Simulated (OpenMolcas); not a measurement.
# Ir⁵⁺ among point charges: CASSCF and CASPT2 levels and susceptibility, part 2 of 2

How does a field of 6 point charges split the states of Ir⁵⁺, and what χT follows?

OpenMolcas 26.06; ANO-RCC-VDZP, DKH2, active space 4 electrons in 5 orbitals (5d), orbitals: per spin and parity. Surroundings: 6 point charges of -1 e arranged as a trigonal prism (D3h), 1.69 Å from the ion, with a polar angle of 48.1° against the regular 49.1°.

## Step 7: CASPT2: IPEA 0.25, imaginary shift 0.1 (closed shells correlated: 4f 5s 5p)

Input file a.inp:

```
>>> COPY JOB001 $Project.JobIph
&CASPT2
Multistate=5 1 2 3 4 5
NoMult
Frozen=23
IPEA=0.25
Imaginary=0.1
MaxIter=60
WThr=0.0 0.3 0.05
PrWF=0.5
NoMix
>>> COPY JOB002 $Project.JobIph
&CASPT2
Multistate=45 1 2 3 4 5 6 7 8 9 10 11 12 13 14 15 16 17 18 19 20 21 22
23 24 25 26 27 28 29 30 31 32 33 34 35 36 37 38 39 40 41 42 43 44 45
NoMult
Frozen=23
IPEA=0.25
Imaginary=0.1
MaxIter=60
WThr=0.0 0.3 0.05
PrWF=0.5
NoMix
>>> COPY JOB003 $Project.JobIph
&CASPT2
Multistate=50 1 2 3 4 5 6 7 8 9 10 11 12 13 14 15 16 17 18 19 20 21 22
23 24 25 26 27 28 29 30 31 32 33 34 35 36 37 38 39 40 41 42 43 44 45 46
47 48 49 50
NoMult
Frozen=23
IPEA=0.25
Imaginary=0.1
MaxIter=60
WThr=0.0 0.3 0.05
PrWF=0.5
NoMix
```

The log of the run:

```text
Orbital specifications:
      -----------------------

      Symmetry species                           1
                                                 a
      Frozen orbitals                           23
      Inactive orbitals                         11
      Active orbitals                            5
      Secondary orbitals                        20
      Deleted orbitals                           0
      Number of basis functions                 59
Type of calculation                        SS-CASPT2
      Fock operator                              state-specific
      IPEA shift                                 0.25
      Real shift                                 0.00
      Imaginary shift                            0.10
      The input orbitals will be transformed to quasi-canonical
Reference energy:      -17814.5938629348
      E2 (Non-variational):      -0.2131237779
      Shift correction:          -0.0000728827
      E2 (Variational):          -0.2131966606
      Total energy:          -17814.8070595954
      Residual norm:              0.0000000291
      Reference weight:           0.96385
      Contributions to the CASPT2 correlation energy
      Active & Virtual Only:         -0.0216250327
      One Inactive Excited:          -0.0892824614
      Two Inactive Excited:          -0.1022162838
Reference energy:      -17814.5938628727
      E2 (Non-variational):      -0.2131244516
      Shift correction:          -0.0000728850
      E2 (Variational):          -0.2131973366
      Total energy:          -17814.8070602093
      Residual norm:              0.0000000288
      Reference weight:           0.96385
      Contributions to the CASPT2 correlation energy
      Active & Virtual Only:         -0.0216250400
      One Inactive Excited:          -0.0892831983
      Two Inactive Excited:          -0.1022162134
::    CASPT2 Root  1     Total energy: -17814.80705960
::    CASPT2 Root  2     Total energy: -17814.80706021
::    CASPT2 Root  3     Total energy: -17814.78430026
::    CASPT2 Root  4     Total energy: -17814.76179361
::    CASPT2 Root  5     Total energy: -17814.76250851
Orbital specifications:
      -----------------------

      Symmetry species                           1
                                                 a
      Frozen orbitals                           23
      Inactive orbitals                         11
      Active orbitals                            5
      Secondary orbitals                        20
      Deleted orbitals                           0
      Number of basis functions                 59
Type of calculation                        SS-CASPT2
      Fock operator                              state-specific
      IPEA shift                                 0.25
      Real shift                                 0.00
      Imaginary shift                            0.10
      The input orbitals will be transformed to quasi-canonical
Reference energy:      -17814.5177326172
      E2 (Non-variational):      -0.2162473149
      Shift correction:          -0.0000786662
      E2 (Variational):          -0.2163259810
      Total energy:          -17814.7340585982
      Residual norm:              0.0000003889
      Reference weight:           0.96309
      Contributions to the CASPT2 correlation energy
      Active & Virtual Only:         -0.0243619383
      One Inactive Excited:          -0.0880461827
      Two Inactive Excited:          -0.1038391939
Reference energy:      -17814.5148200645
      E2 (Non-variational):      -0.2188602900
      Shift correction:          -0.0000912958
      E2 (Variational):          -0.2189515858
      Total energy:          -17814.7337716503
      Residual norm:              0.0000008064
      Reference weight:           0.96186
      Contributions to the CASPT2 correlation energy
      Active & Virtual Only:         -0.0251912813
      One Inactive Excited:          -0.0898259657
      Two Inactive Excited:          -0.1038430430
::    CASPT2 Root  1     Total energy: -17814.73405860
::    CASPT2 Root  2     Total energy: -17814.73377165
::    CASPT2 Root  3     Total energy: -17814.73370663
::    CASPT2 Root  4     Total energy: -17814.72223371
::    CASPT2 Root  5     Total energy: -17814.72223202
::    CASPT2 Root  6     Total energy: -17814.71773574
::    CASPT2 Root  7     Total energy: -17814.71766884
::    CASPT2 Root  8     Total energy: -17814.71589238
::    CASPT2 Root  9     Total energy: -17814.71588968
::    CASPT2 Root 10     Total energy: -17814.71703292
::    CASPT2 Root 11     Total energy: -17814.71703318
::    CASPT2 Root 12     Total energy: -17814.70677948
::    CASPT2 Root 13     Total energy: -17814.70677861
::    CASPT2 Root 14     Total energy: -17814.70455899
::    CASPT2 Root 15     Total energy: -17814.70436522
::    CASPT2 Root 16     Total energy: -17814.69465812
::    CASPT2 Root 17     Total energy: -17814.69481242
::    CASPT2 Root 18     Total energy: -17814.69173064
::    CASPT2 Root 19     Total energy: -17814.68701279
::    CASPT2 Root 20     Total energy: -17814.68695855
::    CASPT2 Root 21     Total energy: -17814.67921251
::    CASPT2 Root 22     Total energy: -17814.67522263
::    CASPT2 Root 23     Total energy: -17814.67017496
::    CASPT2 Root 24     Total energy: -17814.67009771
::    CASPT2 Root 25     Total energy: -17814.66586168
::    CASPT2 Root 26     Total energy: -17814.66576548
::    CASPT2 Root 27     Total energy: -17814.66455312
::    CASPT2 Root 28     Total energy: -17814.66461974
::    CASPT2 Root 29     Total energy: -17814.66734100
::    CASPT2 Root 30     Total energy: -17814.66734269
Orbital specifications:
      -----------------------

      Symmetry species                           1
                                                 a
      Frozen orbitals                           23
      Inactive orbitals                         11
      Active orbitals                            5
      Secondary orbitals                        20
      Deleted orbitals                           0
      Number of basis functions                 59
Type of calculation                        SS-CASPT2
      Fock operator                              state-specific
      IPEA shift                                 0.25
      Real shift                                 0.00
      Imaginary shift                            0.10
      The input orbitals will be transformed to quasi-canonical
Reference energy:      -17814.4791761261
      E2 (Non-variational):      -0.2177885028
      Shift correction:          -0.0000770241
      E2 (Variational):          -0.2178655268
      Total energy:          -17814.6970416529
      Residual norm:              0.0000002392
      Reference weight:           0.96285
      Contributions to the CASPT2 correlation energy
      Active & Virtual Only:         -0.0228950354
      One Inactive Excited:          -0.0930204818
      Two Inactive Excited:          -0.1018729855
Reference energy:      -17814.4791761260
      E2 (Non-variational):      -0.2178140668
      Shift correction:          -0.0000771425
      E2 (Variational):          -0.2178912093
      Total energy:          -17814.6970673353
      Residual norm:              0.0000002387
      Reference weight:           0.96284
      Contributions to the CASPT2 correlation energy
      Active & Virtual Only:         -0.0229851286
      One Inactive Excited:          -0.0929605097
      Two Inactive Excited:          -0.1018684285
::    CASPT2 Root  1     Total energy: -17814.69704165
::    CASPT2 Root  2     Total energy: -17814.69706734
::    CASPT2 Root  3     Total energy: -17814.69789948
::    CASPT2 Root  4     Total energy: -17814.68078550
::    CASPT2 Root  5     Total energy: -17814.68077030
::    CASPT2 Root  6     Total energy: -17814.67511524
::    CASPT2 Root  7     Total energy: -17814.67504209
::    CASPT2 Root  8     Total energy: -17814.67595278
::    CASPT2 Root  9     Total energy: -17814.67591252
::    CASPT2 Root 10     Total energy: -17814.67681734
::    CASPT2 Root 11     Total energy: -17814.67681621
::    CASPT2 Root 12     Total energy: -17814.65646955
::    CASPT2 Root 13     Total energy: -17814.65675696
::    CASPT2 Root 14     Total energy: -17814.65208028
::    CASPT2 Root 15     Total energy: -17814.65208328
::    CASPT2 Root 16     Total energy: -17814.65621627
::    CASPT2 Root 17     Total energy: -17814.65595314
::    CASPT2 Root 18     Total energy: -17814.64360206
::    CASPT2 Root 19     Total energy: -17814.64433540
::    CASPT2 Root 20     Total energy: -17814.64453142
::    CASPT2 Root 21     Total energy: -17814.64051460
::    CASPT2 Root 22     Total energy: -17814.64046933
::    CASPT2 Root 23     Total energy: -17814.63839574
::    CASPT2 Root 24     Total energy: -17814.63837483
::    CASPT2 Root 25     Total energy: -17814.64007861
::    CASPT2 Root 26     Total energy: -17814.63611118
::    CASPT2 Root 27     Total energy: -17814.63610880
::    CASPT2 Root 28     Total energy: -17814.60017976
::    CASPT2 Root 29     Total energy: -17814.60014908
::    CASPT2 Root 30     Total energy: -17814.60287499
```

This run took 33 s in all on 1 thread, shared host.

SS-CASPT2: lowest energy less the reference's lowest, -0.2132 hartree; reference weights 0.953 to 0.964.

States without spin-orbit coupling:

```csv
state,degeneracy,E (cm-1),free-ion L (%)
5E,2,0,D (100)
5A1,1,4995,D (100)
5E,2,9856,D (100)
3A2,1,16022,H (55)
3E,2,16092,G (41)
3E,2,18617,H (100)
3A1,1,19604,H (52)
3A2,1,19619,H (52)
3E,2,19759,F (44)
3E,2,20009,H (78)
3E,2,22009,G (48)
3A2,1,22496,F (69)
3A1,1,22539,F (69)
1A1,1,23958,G (81)
1E,2,24143,I (69)
3E,2,24652,H (86)
3A2,1,25312,P (62)
3E,2,26353,F (51)
1E,2,27716,I (100)
3A2,1,28059,H (44)
1E,2,28585,G (96)
1E,2,28779,I (47)
3A1,1,28935,G (90)
1A2,1,28959,I (82)
```

With spin-orbit coupling:

```csv
E (cm-1),Degeneracy,Label,2S+1,g
0,1,A1,5,
4790,2,E,5,0.00 0.00 3.88
7320,1,A2,5,
9300,2,E,5,0.00 0.00 3.79
9820,2,E,5,0.00 0.00 6.10
11760,1,A1,5,
11760,1,A2,5,
14490,1,A1,5,
15110,2,E,5,0.00 0.00 6.76
16030,1,A2,5,
16340,2,E,5,0.00 0.00 3.54
16840,1,A1,5,
18810,2,E,5,0.00 0.00 0.50
19050,2,E,3,0.00 0.00 9.31
20310,2,E,5,0.00 0.00 3.83
20950,1,A1,5,
20960,1,A2,5,
21810,1,A1,5,
23160,2,E,3,0.00 0.00 4.90
23210,1,A2,3,
23210,1,A1,3,
25820,2,E,3,0.00 0.00 2.36
25960,2,E,3,0.00 0.00 8.82
26550,1,A1,3,
```

Powder χT (cm³ K/mol): 0.00 at 2 K, 0.00 at 5 K, 0.00 at 10 K, 0.00 at 20 K, 0.01 at 50 K, 0.02 at 100 K, 0.03 at 150 K, 0.04 at 200 K, 0.05 at 250 K, 0.06 at 300 K.

## Step 8: The methods side by side

A. CASSCF
B. SS-CASPT2, IPEA 0.25, imaginary shift 0.1 (closed shells correlated: 4f 5s 5p)

```
method  ground state  first state of that spin (cm-1)  first gap with spin-orbit (cm-1)  χT at 300 K
     A            5E                         5A1 4799                            4305.9         0.07
     B            5E                         5A1 4995                            4794.6         0.06
```

## Step 9: Results

The summary covers parts 1 to 2.

| quantity | value |
| --- | --- |
| method | SS-CASPT2, IPEA 0.25, imaginary shift 0.1 (closed shells correlated: 4f 5s 5p) |
| spin-free ground state | 5E, 2-fold in its orbital part |
| first state of the same spin within the active space | 5A1 at 5000 cm⁻¹ |
| lowest level | 1-fold A1 |
| next level | 4794.6 cm⁻¹ |
| χT at 300 K | 0.06 cm³ K/mol |
| effective moment at 300 K | 0.68 μB |

Cost by method:

| method | time of its own steps | time with the reference |
| --- | --- | --- |
| A. CASSCF | 44 s | 44 s |
| B. SS-CASPT2, IPEA 0.25, imaginary shift 0.1, +4f 5s 5p | 33 s | 77 s |

Times are of one thread on a shared host.

What this shows: The spin-free ground state (5E) comes to 100 % from free-ion D terms and keeps the highest spin of the shell. χT at 300 K is 0.06, against 3.01 cm³ K/mol for the spin alone, so spin-orbit coupling lowers it. An active space of the d shell alone favours high spin; real ions in strong fields can be low spin. CASPT2 does not keep the components of a term degenerate, and the means are used. The field of point charges can differ much from that of real complexes. With metal d orbitals alone active, the gaps between spin states are rough; where two lie within a few thousand cm-1, their order is open. Point charges carry no covalency, so the field is a model and not that of real ligands.
